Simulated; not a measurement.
# BGeHO (singlet): one geometry, many settings

What do other methods and options give for BGeHO (singlet) at this geometry, and how long do they take?

Program: an electronic-structure code, Gaussian basis. Level of theory: the settings change from run to run. These are calculated values, not measurements.

18 further runs of the same task are left out: 6 that didn't finish, 12 set aside as unsound or not needed. Runs told in other sessions of the task aren't counted.

## (1) The system

The geometry is a PBE0/def2-TZVP stationary point (not a proven minimum) of the parent state, kept for this charge and spin. No spin-orbit coupling is included. The filled d shell of Ge may be among the frozen orbitals whatever the setting's name suggests.

4 atoms, charge 0, spin multiplicity 1.

Atoms are counted from 1 here; the program's logs count them from 0.

Bond lengths: B1–Ge2 2.020 Å, Ge2–O3 1.643 Å, Ge2–H4 1.543 Å. Angles: B1–Ge2–O3 123.0°, B1–Ge2–H4 111.0°, O3–Ge2–H4 126.0°.

## (2) CCSD on RHF/cc-pVDZ

File in.yaml:

```yaml
crystal:
  periodic: [false, false, false]
  atoms:
    - {symbol: B, position_ang: [0.000000, -0.774100, 1.802429]}
    - {symbol: Ge, position_ang: [0.000000, 0.212658, 0.039677]}
    - {symbol: O, position_ang: [0.000000, -0.552059, -1.414527]}
    - {symbol: H, position_ang: [0.000000, 1.740121, 0.261323]}
basis:
  gaussian: {orbitals: cc-pVDZ}
magnetization: {spin_polarized: false}
correlation: {method: ccsd, electrons: valence}
```

Launch:

```sh
$ dft run in.yaml --threads 1 --pin off --events-out ev --progress --plain --max-ram 2393MiB
```

The program printed, cut to the lines that bear on the results:

```text
Functional definition: HF
  name "HF"
  cite "Fock, Z. Phys. 61, 126 (1930) doi:10.1007/BF01340294"
  parent pbe
[...]
633 factors; integrals over basis functions are off by at most 9.2e-4 eV
[...]
mean field -59191.74806291 eV, -2175.2566197041 hartree, gradient 8.2e-6 eV, S^2 0.000000; 4 other end points of the search recorded, 0 dependent functions left out; unrestricted orbitals would lower it
determinant -59191.74806291 eV, -2175.2566197041 hartree, with singles and doubles -59202.33666212 eV, -2175.6457435477 hartree
determinant -59188.99118446 eV, -2175.1553062899 hartree, with singles and doubles -59199.98846968 eV, -2175.5594490675 hartree
11 core orbitals not correlated: weight in the atoms' cores, before any rotation towards them, 1.000 or more for the frozen orbitals, at most 0.000 for the correlated occupied ones
reference -59191.74806291 eV, -2175.2566197041 hartree; 12, 12 occupied and 37, 37 virtual orbitals, 633 factors
second order -9.84988038 eV of doubles, -0.00000000 eV of singles
cycle   1  -10.59648486 eV  change   -7.9e-3 eV  update   4.4e-3
[...]
cycle  10  -10.59836303 eV  change    1.1e-5 eV  update   2.7e-5
Total energy: -59202.34642595 eV, -2175.6461023618 hartree
```

Run time: 4.2 s. Hardware: 1 thread of Arm Neoverse V1, shared host.

From the report: correlation -10.5984 eV; T1 0.027; largest double amplitude 0.10.

## (3) MP2 on RHF/def2-SVP

Edit in.yaml of step 2 so:

```diff
@@ -8,4 +8,5 @@
 basis:
-  gaussian: {orbitals: cc-pVDZ}
+  gaussian: {orbitals: def2-SVP}
 magnetization: {spin_polarized: false}
-correlation: {method: ccsd, electrons: valence}
+correlation: {method: mp2, electrons: valence}
+output: {forces: true}
```

The command is unchanged.

The program printed, cut to the lines that bear on the results:

```text
Functional definition: HF
  name "HF"
  cite "Fock, Z. Phys. 61, 126 (1930) doi:10.1007/BF01340294"
  parent pbe
[...]
637 factors; integrals over basis functions are off by at most 1.5e-3 eV
[...]
mean field -59182.94208234 eV, -2174.9330058869 hartree, gradient 3.1e-6 eV, S^2 0.000000; 5 other end points of the search recorded, 0 dependent functions left out; unrestricted orbitals would lower it
11 core orbitals not correlated: weight in the atoms' cores, before any rotation towards them, 1.000 or more for the frozen orbitals, at most 0.000 for the correlated occupied ones
reference -59182.94208234 eV, -2174.9330058869 hartree; 12, 12 occupied and 42, 42 virtual orbitals, 637 factors
second order -12.98251091 eV of doubles, -0.00000000 eV of singles
[...]
Total energy: -59195.92459325 eV, -2175.4101043630 hartree
Atom 0 at     0.000000    -0.774100     1.802429 Å, force    -0.000000    -1.174220     1.865258 eV/Å
Atom 1 at     0.000000     0.212658     0.039677 Å, force     0.000000     1.354734    -0.619585 eV/Å
Atom 2 at     0.000000    -0.552059    -1.414527 Å, force    -0.000000    -0.315077    -0.942959 eV/Å
Atom 3 at     0.000000     1.740121     0.261323 Å, force    -0.000000     0.134562    -0.302714 eV/Å
Dipole moment:     0.000000     0.385797     0.242741 e Å
```

Run time: 2.9 s. Hardware: 1 thread of Arm Neoverse V1, shared host.

## (4) BCCD(T) on RHF/cc-pVDZ

Edit in.yaml of step 3 so:

```diff
@@ -8,5 +8,6 @@
 basis:
-  gaussian: {orbitals: def2-SVP}
+  gaussian: {orbitals: cc-pVDZ}
 magnetization: {spin_polarized: false}
-correlation: {method: mp2, electrons: valence}
+correlation: {method: bccd_t, electrons: outside_noble_gas}
+scf: {lower_state_search: off}
 output: {forces: true}
```

The command is unchanged.

The program printed, cut to the lines that bear on the results:

```text
Functional definition: HF
  name "HF"
  cite "Fock, Z. Phys. 61, 126 (1930) doi:10.1007/BF01340294"
  parent pbe
[...]
633 factors; integrals over basis functions are off by at most 9.2e-4 eV
[...]
mean field -59191.74806291 eV, -2175.2566197041 hartree, gradient 8.2e-6 eV, S^2 0.000000; 0 other end points of the search recorded, 0 dependent functions left out; unrestricted orbitals would lower it
16 core orbitals not correlated: weight in the atoms' cores, before any rotation towards them, 0.993 or more for the frozen orbitals, at most 0.009 for the correlated occupied ones
reference -59191.74806291 eV, -2175.2566197041 hartree; 7, 7 occupied and 37, 37 virtual orbitals, 633 factors
second order -9.30050364 eV of doubles, -0.00000000 eV of singles
cycle   1  -9.13855184 eV  change    1.6e-1 eV  update   1.7e-1
[...]
cycle  19  -9.99298883 eV  change   -4.0e-9 eV  update   1.3e-6
perturbative correction -0.50303292 eV, -0.0184861190 hartree
[...]
Total energy: -59202.24408467 eV, -2175.6423413893 hartree
Atom 0 at     0.000000    -0.774100     1.802429 Å, force    -0.000000    -1.346980     2.240477 eV/Å
Atom 1 at     0.000000     0.212658     0.039677 Å, force    -0.000000     1.506585    -0.308725 eV/Å
Atom 2 at     0.000000    -0.552059    -1.414527 Å, force    -0.000000    -0.677137    -1.695547 eV/Å
Atom 3 at     0.000000     1.740121     0.261323 Å, force    -0.000000     0.517532    -0.236205 eV/Å
Dipole moment:    -0.000000     0.363286     0.326613 e Å
Checks for a lower state left out: starts, cluster_reference, orbital_swaps, neighbouring_geometries, increment
```

It took 4.1 s on 1 thread of Arm Neoverse V1, shared host.

From the report: correlation -10.4960 eV; largest double amplitude 0.10.

## (5) CISD/6-31G*

Edit in.yaml of step 4 so:

```diff
@@ -8,6 +8,4 @@
 basis:
-  gaussian: {orbitals: cc-pVDZ}
-magnetization: {spin_polarized: false}
-correlation: {method: bccd_t, electrons: outside_noble_gas}
+  gaussian: {orbitals: "6-31G*"}
+correlation: {active_space: {ras: {orbitals: [7, 0, 44], electrons: 14, max_holes: 2, max_particles: 2}, fixed_orbitals: true}}
 scf: {lower_state_search: off}
-output: {forces: true}
```

The command is unchanged.

The program printed, cut to the lines that bear on the results:

```text
Functional definition: HF
  name "HF"
  cite "Fock, Z. Phys. 61, 126 (1930) doi:10.1007/BF01340294"
  parent pbe
[...]
606 factors; integrals over basis functions are off by at most 7.6e-4 eV
[...]
mean field -59184.53107875 eV, -2174.9914004279 hartree, gradient 2.7e-6 eV, S^2 0.000000; 0 other end points of the search recorded, 0 dependent functions left out
reference -59184.53107875 eV, -2174.9914004279 hartree; 23, 23 occupied and 44, 44 virtual orbitals, 606 factors
state -59193.06541717 eV, -2175.3050315802 hartree
Total energy: -59193.06541717 eV, -2175.3050315802 hartree
Checks for a lower state left out: stability, starts, cluster_reference, orbital_swaps, neighbouring_geometries, increment
```

Run time: 2.7 s. Hardware: 1 thread of Arm Neoverse V1, shared host.

From the report: 73,007 determinants.

## (6) MP2 on RHF/cc-pVDZ

Edit in.yaml of step 5 so:

```diff
@@ -8,4 +8,5 @@
 basis:
-  gaussian: {orbitals: "6-31G*"}
-correlation: {active_space: {ras: {orbitals: [7, 0, 44], electrons: 14, max_holes: 2, max_particles: 2}, fixed_orbitals: true}}
-scf: {lower_state_search: off}
+  gaussian: {orbitals: cc-pVDZ}
+magnetization: {spin_polarized: false}
+correlation: {method: mp2, electrons: outside_noble_gas}
+output: {forces: true}
```

Launched as before.

The program printed, cut to the lines that bear on the results:

```text
Functional definition: HF
  name "HF"
  cite "Fock, Z. Phys. 61, 126 (1930) doi:10.1007/BF01340294"
  parent pbe
[...]
633 factors; integrals over basis functions are off by at most 9.2e-4 eV
[...]
mean field -59191.74806291 eV, -2175.2566197041 hartree, gradient 8.2e-6 eV, S^2 0.000000; 4 other end points of the search recorded, 0 dependent functions left out; unrestricted orbitals would lower it
16 core orbitals not correlated: weight in the atoms' cores, before any rotation towards them, 0.993 or more for the frozen orbitals, at most 0.009 for the correlated occupied ones
reference -59191.74806291 eV, -2175.2566197041 hartree; 7, 7 occupied and 37, 37 virtual orbitals, 633 factors
second order -9.30050364 eV of doubles, -0.00000000 eV of singles
[...]
Total energy: -59201.04856655 eV, -2175.5984069087 hartree
Atom 0 at     0.000000    -0.774100     1.802429 Å, force     0.000000    -1.340937     2.211706 eV/Å
Atom 1 at     0.000000     0.212658     0.039677 Å, force    -0.000000     1.646733    -0.311621 eV/Å
Atom 2 at     0.000000    -0.552059    -1.414527 Å, force    -0.000000    -0.688499    -1.660878 eV/Å
Atom 3 at     0.000000     1.740121     0.261323 Å, force    -0.000000     0.382703    -0.239207 eV/Å
Dipole moment:     0.000000     0.374893     0.246541 e Å
```

Run time: 2.4 s. Hardware: 1 thread of Arm Neoverse V1, shared host.

## (7) MP2 on UHF/cc-pVDZ

Edit in.yaml of step 6 so:

```diff
@@ -9,4 +9,4 @@
   gaussian: {orbitals: cc-pVDZ}
-magnetization: {spin_polarized: false}
-correlation: {method: mp2, electrons: outside_noble_gas}
+magnetization: {spin_polarized: true, initial_magnetization: 0}
+correlation: {method: mp2, electrons: valence}
 output: {forces: true}
```

Same command.

The program printed, cut to the lines that bear on the results:

```text
Functional definition: HF
  name "HF"
  cite "Fock, Z. Phys. 61, 126 (1930) doi:10.1007/BF01340294"
  parent pbe
[...]
633 factors; integrals over basis functions are off by at most 9.2e-4 eV
[...]
mean field -59192.37411763 eV, -2175.2796267907 hartree, gradient 2.9e-7 eV, S^2 1.139846; 25 other end points of the search recorded, 0 dependent functions left out
11 core orbitals not correlated: weight in the atoms' cores, before any rotation towards them, 1.000 or more for the frozen orbitals, at most 0.000 for the correlated occupied ones
reference -59192.37411763 eV, -2175.2796267907 hartree; 12, 12 occupied and 37, 37 virtual orbitals, 633 factors
second order -8.44654130 eV of doubles, -0.00000000 eV of singles
[...]
WARN: the results are in doubt because the forces break the atoms' symmetry
Total energy: -59200.82065893 eV, -2175.5900314583 hartree
Atom 0 at     0.000000    -0.774100     1.802429 Å, force    -0.073098    -0.794421     2.318839 eV/Å
Atom 1 at     0.000000     0.212658     0.039677 Å, force     0.275974    -4.347310   -14.781525 eV/Å
Atom 2 at     0.000000    -0.552059    -1.414527 Å, force    -0.103722     5.157043    11.190794 eV/Å
Atom 3 at     0.000000     1.740121     0.261323 Å, force    -0.099153    -0.015313     1.271892 eV/Å
Dipole moment:     0.072235     0.682376     2.137397 e Å
In doubt: the forces break the atoms' symmetry
```

Wall time 17 s (1 thread of Arm Neoverse V1, shared host).

From the report: ⟨S²⟩ of the determinant 1.140 (pure singlet: 0.00). The determinant of MP2 (⟨S²⟩ 1.14) is far from a pure spin state, so its energy mixes those of several spin states; that is harmless only where they are near-degenerate. The program marks this result as in doubt; its last lines say why.

## (8) CCSD on RHF/cc-pVDZ

Edit in.yaml of step 7 so:

```diff
@@ -9,4 +9,5 @@
   gaussian: {orbitals: cc-pVDZ}
-magnetization: {spin_polarized: true, initial_magnetization: 0}
-correlation: {method: mp2, electrons: valence}
+magnetization: {spin_polarized: false}
+correlation: {method: ccsd, electrons: valence}
+accuracy: high
 output: {forces: true}
```

Same command.

The program printed, cut to the lines that bear on the results:

```text
Functional definition: HF
  name "HF"
  cite "Fock, Z. Phys. 61, 126 (1930) doi:10.1007/BF01340294"
  parent pbe
[...]
1267 factors; integrals over basis functions are off by at most 4.4e-9 eV
[...]
mean field -59191.74829714 eV, -2175.2566283120 hartree, gradient 2.2e-8 eV, S^2 0.000000; 4 other end points of the search recorded, 0 dependent functions left out; unrestricted orbitals would lower it
determinant -59191.74829714 eV, -2175.2566283120 hartree, with singles and doubles -59202.33690398 eV, -2175.6457524359 hartree
determinant -59188.99143486 eV, -2175.1553154918 hartree, with singles and doubles -59199.98872145 eV, -2175.5594583198 hartree
11 core orbitals not correlated: weight in the atoms' cores, before any rotation towards them, 1.000 or more for the frozen orbitals, at most 0.000 for the correlated occupied ones
reference -59191.74829714 eV, -2175.2566283120 hartree; 12, 12 occupied and 37, 37 virtual orbitals, 1267 factors
second order -9.84990975 eV of doubles, -0.00000000 eV of singles
cycle   1  -10.59649183 eV  change   -7.9e-3 eV  update   4.4e-3
[...]
cycle  28  -10.59838855 eV  change    1.0e-9 eV  update   1.2e-9
[...]
Total energy: -59202.34668569 eV, -2175.6461119074 hartree
Atom 0 at     0.000000    -0.774100     1.802429 Å, force    -0.000000    -1.321379     2.206636 eV/Å
Atom 1 at     0.000000     0.212658     0.039677 Å, force     0.000000     1.323409    -0.881297 eV/Å
Atom 2 at     0.000000    -0.552059    -1.414527 Å, force     0.000000    -0.335425    -1.061972 eV/Å
Atom 3 at     0.000000     1.740121     0.261323 Å, force    -0.000000     0.333395    -0.263367 eV/Å
Dipole moment:     0.000000     0.381418     0.374746 e Å
```

Run time: 18 s. Hardware: 1 thread of Arm Neoverse V1, shared host.

From the report: correlation -10.5984 eV; T1 0.027; largest double amplitude 0.10.

## (9) BCCD(T) on RHF/cc-pVDZ

Edit in.yaml of step 8 so:

```diff
@@ -10,4 +10,3 @@
 magnetization: {spin_polarized: false}
-correlation: {method: ccsd, electrons: valence}
+correlation: {method: bccd_t, electrons: outside_noble_gas}
 accuracy: high
-output: {forces: true}
```

Same command.

The program printed, cut to the lines that bear on the results:

```text
Functional definition: HF
  name "HF"
  cite "Fock, Z. Phys. 61, 126 (1930) doi:10.1007/BF01340294"
  parent pbe
[...]
1267 factors; integrals over basis functions are off by at most 4.4e-9 eV
[...]
mean field -59191.74829714 eV, -2175.2566283120 hartree, gradient 2.2e-8 eV, S^2 0.000000; 4 other end points of the search recorded, 0 dependent functions left out; unrestricted orbitals would lower it
determinant -59191.74829714 eV, -2175.2566283120 hartree, with singles and doubles -59201.79928229 eV, -2175.6259952033 hartree
determinant -59188.99143486 eV, -2175.1553154918 hartree, with singles and doubles -59199.46911907 eV, -2175.5403632845 hartree
16 core orbitals not correlated: weight in the atoms' cores, before any rotation towards them, 0.993 or more for the frozen orbitals, at most 0.009 for the correlated occupied ones
reference -59191.74829714 eV, -2175.2566283120 hartree; 7, 7 occupied and 37, 37 virtual orbitals, 1267 factors
second order -9.30053246 eV of doubles, -0.00000000 eV of singles
cycle   1  -9.95151868 eV  change    9.9e-2 eV  update   4.5e-2
[...]
cycle  28  -9.99299453 eV  change   4.7e-10 eV  update   1.6e-9
perturbative correction -0.50303412 eV, -0.0184861629 hartree
Total energy: -59202.24432579 eV, -2175.6423502505 hartree
```

It took 7 s on 1 thread of Arm Neoverse V1, shared host.

From the report: correlation -10.4960 eV; largest double amplitude 0.10.

## (10) BCCD(T) on RHF/def2-SVP

Edit in.yaml of step 9 so:

```diff
@@ -8,5 +8,5 @@
 basis:
-  gaussian: {orbitals: cc-pVDZ}
+  gaussian: {orbitals: def2-SVP}
 magnetization: {spin_polarized: false}
-correlation: {method: bccd_t, electrons: outside_noble_gas}
+correlation: {method: bccd_t, electrons: outside_noble_gas, diis_vectors: 2}
 accuracy: high
```

The command is unchanged.

The program printed, cut to the lines that bear on the results:

```text
Functional definition: HF
  name "HF"
  cite "Fock, Z. Phys. 61, 126 (1930) doi:10.1007/BF01340294"
  parent pbe
[...]
1291 factors; integrals over basis functions are off by at most 4.4e-9 eV
[...]
mean field -59182.94235512 eV, -2174.9330159115 hartree, gradient 1.0e-8 eV, S^2 0.000000; 5 other end points of the search recorded, 0 dependent functions left out; unrestricted orbitals would lower it
determinant -59182.94235512 eV, -2174.9330159115 hartree, with singles and doubles -59192.98838948 eV, -2175.3022008647 hartree
determinant -59180.23365502 eV, -2174.8334730190 hartree, with singles and doubles -59190.65604285 eV, -2175.2164887071 hartree
16 core orbitals not correlated: weight in the atoms' cores, before any rotation towards them, 0.994 or more for the frozen orbitals, at most 0.009 for the correlated occupied ones
reference -59182.94235512 eV, -2174.9330159115 hartree; 7, 7 occupied and 42, 42 virtual orbitals, 1291 factors
second order -9.30466289 eV of doubles, -0.00000000 eV of singles
cycle   1  -9.94808869 eV  change    9.8e-2 eV  update   4.5e-2
[...]
cycle  51  -9.98794389 eV  change   6.7e-10 eV  update   1.2e-9
perturbative correction -0.50661237 eV, -0.0186176611 hartree
Total energy: -59193.43691138 eV, -2175.3186837405 hartree
```

Wall time 9.5 s (1 thread of Arm Neoverse V1, shared host).

From the report: correlation -10.4946 eV; largest double amplitude 0.11.

## (11) All runs side by side

 † marks a result that the program doubts.

| level | correlated | functions | energy (eV) | time |
| --- | --- | --- | --- | --- |
| CCSD on RHF/cc-pVDZ | valence | 60 | -59202.3464 | 4.2 s |
| MP2 on RHF/def2-SVP | valence | 65 | -59195.9246 | 2.9 s |
| BCCD(T) on RHF/cc-pVDZ | outside noble gas | 60 | -59202.2441 | 4.1 s |
| CISD/6-31G* | outside noble gas | 67 | -59193.0654 | 2.7 s |
| MP2 on RHF/cc-pVDZ | outside noble gas | 60 | -59201.0486 | 2.4 s |
| MP2 on UHF/cc-pVDZ † | valence | 60 | -59200.8207 | 17 s |
| CCSD on RHF/cc-pVDZ | valence | 60 | -59202.3467 | 18 s |
| BCCD(T) on RHF/cc-pVDZ | outside noble gas | 60 | -59202.2443 | 7 s |
| BCCD(T) on RHF/def2-SVP | outside noble gas | 65 | -59193.4369 | 9.5 s |

## (12) What came out

```
quantity                      value
    runs                          9
quickest  MP2 on RHF/cc-pVDZ, 2.4 s
 slowest  CCSD on RHF/cc-pVDZ, 18 s
```

In words: Total energies in different bases, with other cores or another treatment of relativity can't be set against each other. «valence» and «outside noble gas» are the program's key words; the logs give how many orbitals each freezes, and for Ga to Kr the 3d shell needn't follow the word's plain sense. CCSD on RHF/cc-pVDZ took 7 times as long as MP2 on RHF/cc-pVDZ; the jobs differ in more than the method.
